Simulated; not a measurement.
# GdTiGe (P4/nmm): response to moved atoms and strain

Aim: move atoms of GdTiGe (P4/nmm) or strain its cell, and read the forces, the stress and the rise in energy.

Program: an electronic-structure code. Level of theory: DFT PBE, scalar-relativistic, plane waves, PAW. These are calculated values, not measurements.

1 further run of the same task is left out (it didn't finish).

## Step 1: Starting point

The structure is tetragonal, space group P4/nmm (No. 129). The conventional cell has a = 4.070 Å, b = 4.070 Å, c = 7.808 Å, α = 90.00°, β = 90.00°, γ = 90.00°. Around Gd (site symmetry 4mm) lie 5 Ge at 3.00 to 3.26 Å and 4 Ti at 3.38 Å. Ti (site symmetry -4m2) has 4 Ge at 2.75 Å and 4 Ti at 2.88 Å as nearest neighbours. Ge (site symmetry 4mm) is surrounded by 4 Ti at 2.75 Å and 4 Gd at 3.00 Å.

Coordinates:

```xyz
6
Lattice="4.0700 0.0000 0.0000 0.0000 4.0700 0.0000 0.0000 0.0000 7.8081" Properties=species:S:1:pos:R:3 pbc="T T T"
Gd    2.0350    0.0000    5.1043
Gd    0.0000    2.0350    2.7038
Ti    0.0000    0.0000    0.0000
Ti    2.0350    2.0350    0.0000
Ge    2.0350    0.0000    1.8479
Ge    0.0000    2.0350    5.9602
```

An earlier run at PBE left this cell at 21.557 Å³/atom and -0.01 GPa (8×8×4 mesh).

The changes: atom 4 (Ti) moved 0.12 Å along x; atom 6 (Ge) moved 0.2 Å along z; strain e5 = +0.03, atoms carried along; strain e1 = +0.03, atoms carried along.

## Step 2: Atom 4 (Ti) moved 0.12 Å along x

Input file input.yaml:

```yaml
crystal:
  lattice:
    - [4.0700018006, 0.0, 0.0]
    - [0.0, 4.0700018006, 0.0]
    - [0.0, 0.0, 7.808111614]
  atoms:
    - { symbol: Gd, position: [0.5, 0.0, 0.6537188907], spin: 7.84 }
    - { symbol: Gd, position: [0.0, 0.5, 0.3462811093], spin: 7.84 }
    - { symbol: Ti, position: [0.0, 0.0, 0.0] }
    - { symbol: Ti, position: [0.5294840164, 0.5, 0.0] }
    - { symbol: Ge, position: [0.5, 0.0, 0.2366663676] }
    - { symbol: Ge, position: [0.0, 0.5, 0.7633336324] }
basis:
  ecutwfc: 420
  ecutrho_ratio: 4
kpoints:
  mp_grid: { grid: [8, 8, 4] }
hamiltonian:
  xc: pbe
scf:
  occupations: { method: gaussian, width: 0.05 }
  lower_state_search: "off"
output:
  forces: true
  stress: true
  eigenvalues: true
  populations: true
  write_density: true
  write_potential: true
  elf: true
  volumetric_format: npy
magnetization:
  spin_polarized: true
checkpoint:
  read: start.run
  write: ck
  compress: false
  write_wavefunctions: false
  write_every: 100000
```

start.run holds the converged state of the cell before the atoms were moved.

Run with:

```console
dft run input.yaml --threads 4 --pin off --max-ram 8192MiB --backend cpu --events-out ev --progress --plain --runs-dir out
```

What it wrote:

```text
Warning: checkpoint.read: the run can stay near the saved state's solution: 1 site(s) moved relative to the saved geometry (max |Δs| = 2.948e-2 fractional); the SCF starts from the saved state under `checkpoint.density_extrapolation: transplant`, in force with no word given. A run without `checkpoint.read` takes nothing of the state. A lower free energy from it at the same positions (and U, V and field ramp, if any), with starting moments typed, shows a solution that this start missed, and an equal or higher one rules none out (checkpoint.read, Limitations, in the input reference)
Warning: RAYON_NUM_THREADS=4 ignored (pool sized by the plan → 4); use --threads N
Gd: projections on atomic orbitals take those of the free atom [Kr 4d10] 4f7 5s2 5p6 5d1 6s2, of charge +0.00 (hamiltonian.pseudopotentials.projection_atoms); the dataset's partial waves leave at most 2.5e-4 of an orbital's norm unspanned inside its sphere
Engine: dft, x86_64-unknown-linux-gnu
Pseudopotentials: kind: paw
Pseudopotential: Gd, paw, valence charge 18, recommended cutoff 420 eV (normal), Gd.paw
Pseudopotential: Ti, paw, valence charge 12, recommended cutoff 420 eV (normal), Ti.paw
Pseudopotential: Ge, paw, valence charge 14, recommended cutoff 420 eV (normal), Ge.paw
Functional definition: PBE
  parameter kappa = 0.804
  parameter beta = 0.06672455060314922
  exchange = pbe_x(kappa = kappa, mu = beta*pi^2/3)
  correlation = pbe_c(beta = beta)
Crystal: 6 atoms, lattice volume = 129.341 Å³
Basis set: ecut = 420 eV, 2515 PW (Γ), exchange–correlation on 60×60×108 points (8 copies of the dense FFT grid, shifted against one another)
Bands: 63, of which v1, the nominal top of the filled ones, is band 44 counted from 1 (43 counted from 0)
Symmetry: 2 space group operations
Space group: Pm (ITA 6), of the structure as read, at distance tolerance 5.1e-5 Å
Magnetic group: BNS 6.18 (UNI 25), of the structure as read, at distance tolerance 5.1e-5 Å
k-points: 90 of 256 (time reversal used)
Non-local potential: Gd, projectors of the file, l = 0: 3, l = 1: 2, l = 2: 2, l = 3: 3
Non-local potential: Ti, projectors of the file, l = 0: 3, l = 1: 2, l = 2: 3, l = 3: 1
Non-local potential: Ge, projectors of the file, l = 0: 2, l = 1: 2, l = 2: 3, l = 3: 1
PAW form: soft (Blöchl's): semilocal exchange-correlation on the pseudo side does not see the compensation charge
PAW one-centre angular grid: Gd, 590 points (default); XC on 64 Gauss nodes
PAW one-centre angular grid: Ti, 590 points (default); XC on 64 Gauss nodes
PAW one-centre angular grid: Ge, 590 points (default); XC on 64 Gauss nodes
Initial density: read from a saved state, or passed on in memory by an earlier SCF of this step, an earlier step, the calling program or the single point that the run made first, carried with its atoms to this geometry
Starting moments: Σ|m| = 15.68 μB on 2 of 6 sites; this step starts from the density that it was given
Initial wavefunctions: pseudopotential atomic-orbital guess
Functional: x = pbe(κ = 0.804, μ = 0.2195149727645171), c = pbe(β = 0.06672455060314922)
iter 1 solved again at ethr=5.24e-5 eV; its pass at ethr=3.10e-3 eV (dr2=4.61e-2 eV) is discarded
SCF iter   1: F=—  HF=-32257.860946 eV  |F-HF|=—  |Δ(HF+E_count)|=         —  Δρ=3.76e-3 (↑3.35e-3 ↓3.76e-3)  dr2=4.67e-2  dr2_m=7.11e-3  M=13.793 μB ∫|m|=16.358 μB  β_m=0.30  ethr=5.24e-5  ⟨swp⟩=1.8  Hψ=56862  notcnv=0
preconditioner: auto → Kerker (q_TF=auto, 2.559 Å⁻¹)  [metal: Δε(μ)=0.007 eV  Ē_g=14.218 eV  σ=0.050 eV  W_gap=0.08  n_scr=38 (ndim 8)  ℏωp=26.9 eV  f_vac=0.000  D(μ)=3.00/eV (n_scr^D=16)]
spin=Collinear: Kerker preconditioning applied to the charge; magnetization (m = ρ↑ − ρ↓) channel mixes plain (no charge-response kernel on spin).
SCF iter   2: F=—  HF=-32257.860577 eV  |F-HF|=—  |Δ(HF+E_count)|=   3.69e-4  Δρ=2.83e-3 (↑2.33e-3 ↓2.83e-3)  dr2=2.73e-2  dr2_m=3.84e-3  M=13.793 μB ∫|m|=16.361 μB  β_m=0.65  ethr=5.24e-5  ⟨swp⟩=1.1  Hψ=11356  notcnv=0
SCF iter   3: F=—  HF=-32257.861865 eV  |F-HF|=—  |Δ(HF+E_count)|=   1.29e-3  Δρ=2.23e-3 (↑1.28e-3 ↓2.23e-3)  dr2=2.89e-2  dr2_m=3.53e-4  M=13.786 μB ∫|m|=16.372 μB  β_m=0.50  ethr=3.11e-5  ⟨swp⟩=2.1  Hψ=21734  notcnv=0
SCF iter   4: F=—  HF=-32257.859643 eV  |F-HF|=—  |Δ(HF+E_count)|=   2.22e-3  Δρ=5.43e-4 (↑4.51e-4 ↓5.43e-4)  dr2=1.70e-3  dr2_m=6.16e-5  M=13.785 μB ∫|m|=16.373 μB  β_m=0.51  ethr=3.11e-5  ⟨swp⟩=2.1  Hψ=15074  notcnv=0
SCF iter   5: F=—  HF=-32257.859560 eV  |F-HF|=—  |Δ(HF+E_count)|=   8.28e-5  Δρ=2.64e-4 (↑2.64e-4 ↓2.26e-4)  dr2=3.68e-4  dr2_m=3.38e-5  M=13.782 μB ∫|m|=16.375 μB  β_m=0.53  ethr=1.93e-6  ⟨swp⟩=2.0  Hψ=12314  notcnv=0
SCF iter   6: F=—  HF=-32257.859591 eV  |F-HF|=—  |Δ(HF+E_count)|=   3.04e-5  Δρ=1.13e-4 (↑1.08e-4 ↓1.13e-4)  dr2=2.02e-5  dr2_m=1.10e-5  M=13.780 μB ∫|m|=16.379 μB  β_m=0.64  ethr=4.19e-7  ⟨swp⟩=1.9  Hψ=12497  notcnv=0
SCF iter   7: F=—  HF=-32257.859615 eV  |F-HF|=—  |Δ(HF+E_count)|=   2.46e-5  Δρ=6.29e-5 (↑6.11e-5 ↓6.29e-5)  dr2=1.26e-5  dr2_m=2.88e-6  M=13.778 μB ∫|m|=16.381 μB  β_m=0.60  ethr=2.29e-8  ⟨swp⟩=2.0  Hψ=18733  notcnv=0
SCF iter   8: F=—  HF=-32257.859620 eV  |F-HF|=—  |Δ(HF+E_count)|=   5.10e-6  Δρ=3.04e-5 (↑3.04e-5 ↓2.64e-5)  dr2=1.56e-6  dr2_m=8.07e-7  M=13.776 μB ∫|m|=16.383 μB  β_m=0.80  ethr=1.43e-8  ⟨swp⟩=2.4  Hψ=18772  notcnv=0
SCF iter   9: F=—  HF=-32257.859622 eV  |F-HF|=—  |Δ(HF+E_count)|=   2.14e-6  Δρ=1.50e-5 (↑1.50e-5 ↓1.47e-5)  dr2=7.81e-7  dr2_m=1.61e-7  M=13.775 μB ∫|m|=16.385 μB  β_m=0.84  ethr=1.77e-9  ⟨swp⟩=2.1  Hψ=19150  notcnv=0
SCF iter  10: F=—  HF=-32257.859623 eV  |F-HF|=—  |Δ(HF+E_count)|=   5.21e-7  Δρ=1.68e-5 (↑9.90e-6 ↓1.68e-5)  dr2=9.34e-7  dr2_m=4.94e-8  M=13.775 μB ∫|m|=16.386 μB  β_m=0.64  ethr=8.87e-10  ⟨swp⟩=2.0  Hψ=18909  notcnv=0
SCF iter  11: F=-32257.859623 eV  HF=-32257.859623 eV  |F-HF|=4.37e-11  |Δ(HF+E_count)|=   2.77e-7  Δρ=3.96e-6 (↑3.96e-6 ↓2.97e-6)  dr2=3.30e-8  dr2_m=8.84e-9  M=13.774 μB ∫|m|=16.386 μB  ethr=1.14e-10  ⟨swp⟩=8.2  Hψ=76147  notcnv=0
the search or the solves at the SCF's close seem to have found levels that the self-consistency loop had missed (the run counts 2). By its estimate they hold under 1e-12 electrons; where the run keeps them, the occupations were computed again with them
SCF 1 converged in 11 iterations: F = -32257.859623 eV  dr2 = 3.30e-8
SCF converged after 11 iterations
Magnetization: 13.7743 μB (50.8872 up, 37.1128 down)
Absolute magnetization: 16.3863 μB (∫|ρ↑−ρ↓|, with the PAW one-centre terms)
Spin contamination: 1.0918 ħ² per cell (⟨S²⟩ above its minimum at these occupations)
Per-site moments (μB) at R_I (Å): [(7.125937595286414, 1.2385304762216955), (7.126293828489954, 1.2385304762216955), (-0.48853463882967607, 1.1338894534363295), (-0.46673594569677224, 1.0977482377368757), (-0.03340877274080616, 1.1338894534363295), (-0.03136480343358637, 1.0977482377368757)]
Free energy (F): -32257.859623 eV
Harris-Foulkes:  -32257.859623 eV  (|F-HF|=4.37e-11)
Internal energy: -32257.855950 eV  (E = F + TS)
E sigma→0 (E₀):  -32257.857786 eV
Entropy (-TS):   -0.003673 eV (-0.612 meV/atom)
Fermi energy:    12.831440 eV
--- Per-component energies (eV) ---
  E_band       = -508.915729
  E_kinetic    = 1578.467951
  E_local      = -10068.681495  (includes V_loc(G=0)·N_el)
  E_nonlocal   = 1429.351392
  E_hartree    = 4305.434863
  E_xc         = -816.241389
  E_vxc        = -883.825433  (∫ρ·V_xc dr)
  E_paw        = -19033.237751  (= ΣΔE_a)
  E_vpaw       = -1175.100436  (= ΣTr[D̂ρ^β])
  E_aug_tail   = 0.000853  (compensation charges beyond the density's cutoff)
  E_ewald      = -9652.950374
  E_smearing   = -0.003673  (= −TS)
  E_closure    = 0.000000  (closes the sum)
  Σ components = -32257.859623   (vs F -32257.859623, Δ=0.00e0)
--- Forces (eV/Å), atoms counted from 1 ---
  atom   1  Gd     0.05007678     0.00000000    -0.01288039
  atom   2  Gd     0.08035771     0.00000000     0.01768532
  atom   3  Ti     0.43096078     0.00000000     0.00262356
  atom   4  Ti    -0.93276358     0.00000000     0.05088896
  atom   5  Ge     0.07485904     0.00000000     0.00144822
  atom   6  Ge     0.29651966     0.00000000    -0.05977555
  max |Σ_I F_I| component: 1.04e-5 eV/Å
--- Stress (GPa, compression-positive) ---
        0.183260       0.000000      -0.553506
        0.000000       0.119683       0.000000
       -0.553507       0.000000       0.182242
  P = ⅓ Tr σ = 0.1617 GPa (1.617 kbar)
--- Band table (eV; the first three rows and the last of 180) ---
  k-point 0 ↑: bands = ["-43.6209", "-43.5257", "-31.9578", "-31.9305", "-20.0017", "-19.9986", "-19.9260", "-19.8276", "-19.6612", "-19.6490", "-10.6436", "-10.6412", "-10.6378", "-10.6369", "-10.6363", "-10.6360", "-10.6355", "-10.6348", "-10.6307", "-10.6254", "-9.4425", "-9.4098", "-9.4096", "-9.2951", "-9.2950", "-9.2734", "3.5884", "4.5274", "8.4554", "8.4703", "8.4704", "8.4855", "8.4858", "8.4910", "8.5079", "8.5152", "8.5165", "8.5342", "8.5342", "8.5409", "8.5410", "8.5496", "8.7906", "10.5153", "11.3412", "11.3593", "11.6342", "11.9031", "12.5678", "12.6464", "12.8941", "12.9565", "13.4714", "14.2534", "14.2891", "14.6520", "15.1993", "15.2983", "15.6981", "15.6999", "16.0079", "16.2145", "16.2515"]
  k-point 1 ↑: bands = ["-43.6209", "-43.5257", "-31.9579", "-31.9305", "-20.0017", "-19.9986", "-19.9260", "-19.8276", "-19.6612", "-19.6490", "-10.6437", "-10.6415", "-10.6382", "-10.6375", "-10.6362", "-10.6362", "-10.6350", "-10.6342", "-10.6307", "-10.6253", "-9.4392", "-9.4102", "-9.4101", "-9.2947", "-9.2946", "-9.2768", "3.7093", "4.3864", "8.4574", "8.4701", "8.4702", "8.4838", "8.4840", "8.4916", "8.5100", "8.5119", "8.5221", "8.5354", "8.5354", "8.5418", "8.5419", "8.5488", "8.8511", "10.0956", "11.3815", "11.4007", "11.7580", "12.0659", "12.5733", "12.7315", "12.7868", "13.0891", "13.1743", "14.3968", "14.4254", "14.9282", "15.2314", "15.3966", "15.4030", "15.6259", "15.9988", "16.3363", "16.4753"]
  k-point 2 ↑: bands = ["-43.6209", "-43.5257", "-31.9579", "-31.9304", "-20.0017", "-19.9986", "-19.9260", "-19.8276", "-19.6612", "-19.6490", "-10.6438", "-10.6418", "-10.6385", "-10.6379", "-10.6362", "-10.6361", "-10.6347", "-10.6338", "-10.6308", "-10.6252", "-9.4358", "-9.4107", "-9.4105", "-9.2944", "-9.2942", "-9.2803", "3.9440", "4.1311", "8.4595", "8.4698", "8.4700", "8.4822", "8.4824", "8.4923", "8.5085", "8.5107", "8.5204", "8.5365", "8.5365", "8.5427", "8.5428", "8.5480", "9.0141", "9.6490", "11.4266", "11.4472", "11.9481", "12.3078", "12.5788", "12.6256", "12.6794", "12.7429", "13.3170", "14.7185", "14.7186", "14.9023", "14.9450", "15.2003", "15.6616", "15.9892", "16.0119", "16.4035", "16.6045"]
  k-point 89 ↓: bands = ["-44.0190", "-44.0166", "-28.7861", "-28.7772", "-20.5211", "-20.5208", "-20.3045", "-20.3032", "-20.0724", "-20.0717", "-10.6504", "-10.6475", "-10.6436", "-10.6433", "-10.6424", "-10.6421", "-10.6346", "-10.6315", "-10.6307", "-10.6273", "-7.2481", "-7.2475", "-7.0479", "-7.0474", "-6.9894", "-6.9806", "4.9714", "4.9810", "9.6776", "9.6797", "10.9789", "10.9812", "11.3755", "11.3959", "12.2048", "12.2095", "12.4040", "12.4121", "13.6507", "13.6524", "13.6729", "13.6738", "13.7516", "13.7520", "13.7601", "13.7680", "13.7703", "13.7715", "13.7865", "13.7915", "13.7947", "13.7981", "13.8319", "13.8388", "14.5139", "14.5145", "15.0465", "15.0553", "16.1969", "16.2018", "17.9627", "17.9715", "18.4856"]
--- Löwdin populations: 6 sites ---
  site symbol       q [e]    m [muB]
     0     Gd     17.7635     7.5398
     1     Gd     17.7656     7.5409
     2     Ti     11.4387    -0.6192
     3     Ti     11.4402    -0.6101
     4     Ge     14.6406    -0.0446
     5     Ge     14.6409    -0.0434
  spilling = 0.003529 (of n_electrons = 88.000000)
```

It took 60 s on 4 threads of Intel Xeon Platinum 8259CL at 2.50GHz (Skylake/Cascade Lake), shared host; peak memory 1.3 GiB.

This gives: volume 21.557 Å³/atom, pressure 0.16 GPa, metallic, moments in the atoms' spheres Gd 7.13; Ti -0.49, -0.47 μB.

Forces on the atoms, as numbers:

```
atom  x (eV/Å)  y (eV/Å)  z (eV/Å)
 Gd1     0.050     0.000    -0.013
 Gd2     0.080     0.000     0.018
 Ti3     0.431     0.000     0.003
 Ti4    -0.933     0.000     0.051
 Ge5     0.075     0.000     0.001
 Ge6     0.297     0.000    -0.060
```

Density in a lattice plane of the grid's cell (edges 4.07 and 7.81 Å, at 0.000 of the third edge), which holds Gd and Ti and Ge.

Values in e/Å³, 12 rows by 6 columns:
```
 2.89  0.51  0.14  0.14  0.15  0.52
 0.15  0.13  0.14  0.18  0.14  0.13
 0.15  0.13  0.68  2.42  0.68  0.13
 0.08  0.16  3.29 12.88  3.29  0.16
 0.07  0.11  1.42  5.74  1.42  0.11
 0.07  0.07  0.15  0.31  0.15  0.07
 0.07  0.09  0.15  0.19  0.15  0.09
 0.08  0.14  0.40  0.97  0.40  0.15
 0.15  0.21  1.23 44.75  1.23  0.21
 0.15  0.22  0.61  3.66  0.61  0.22
 2.89  0.55  0.24  0.30  0.25  0.54
10.21  2.50  0.16  0.13  0.17  2.49
```
Columns run along the first of these edges and rows up along the second, over one cell in 6 and 12 even steps from the bottom left corner. Atoms in the plane (fractional): Gd at (0.50, 0.65), Ti at (0.00, 0.00), Ge at (0.50, 0.24).

ELF in the same plane.

Values, 12 rows by 6 columns:
```
0.59 0.22 0.38 0.68 0.44 0.22
0.13 0.17 0.16 0.16 0.18 0.18
0.31 0.11 0.47 0.80 0.47 0.11
0.21 0.10 0.82 0.27 0.82 0.10
0.30 0.10 0.72 0.81 0.71 0.10
0.47 0.23 0.11 0.21 0.11 0.24
0.30 0.42 0.56 0.57 0.57 0.44
0.21 0.51 0.50 0.36 0.50 0.51
0.31 0.60 0.30 0.07 0.29 0.58
0.13 0.47 0.42 0.16 0.41 0.45
0.59 0.22 0.44 0.50 0.45 0.20
0.00 0.52 0.20 0.57 0.23 0.52
```
Columns run along the first of these edges and rows up along the second, over one cell in 6 and 12 even steps from the bottom left corner. Atoms in the plane (fractional): Gd at (0.50, 0.65), Ti at (0.00, 0.00), Ge at (0.50, 0.24).

Both are smooth fields of the valence electrons: close to the nuclei they are not physical.

Spin density (up less down) in a lattice plane of the grid's cell (edges 4.07 and 7.81 Å, at 0.000 of the third edge), which holds Gd and Ti and Ge.

Values in e/Å³, 12 rows by 6 columns:
```
-0.19 -0.01  0.00  0.00  0.00 -0.01
-0.02  0.00  0.01  0.02  0.01  0.00
 0.00  0.01  0.09  0.62  0.09  0.01
 0.02  0.03  1.11 13.40  1.11  0.02
 0.03  0.04  0.27  3.25  0.27  0.04
 0.04  0.04  0.03  0.03  0.03  0.04
 0.03  0.02  0.01 -0.01  0.00  0.02
 0.02  0.01 -0.01 -0.02 -0.01  0.01
 0.00  0.00 -0.01  0.01  0.00  0.00
-0.02 -0.01  0.00  0.00  0.00 -0.01
-0.19 -0.02  0.00  0.00 -0.01 -0.01
-0.42 -0.06 -0.01  0.00 -0.01 -0.05
```
Columns run along the first of these edges and rows up along the second, over one cell in 6 and 12 even steps from the bottom left corner. Atoms in the plane (fractional): Gd at (0.50, 0.65), Ti at (0.00, 0.00), Ge at (0.50, 0.24).

The highest ELF values outside the cores: 0.71 between the atoms, 2.0 Å from Ti; 0.68 beside Ge, off the lines to its neighbours, 1.3 Å from Ge; 0.67 on the Ge–Gd line, 1.3 Å from Ge.

(Continued in part 2 of 4.)
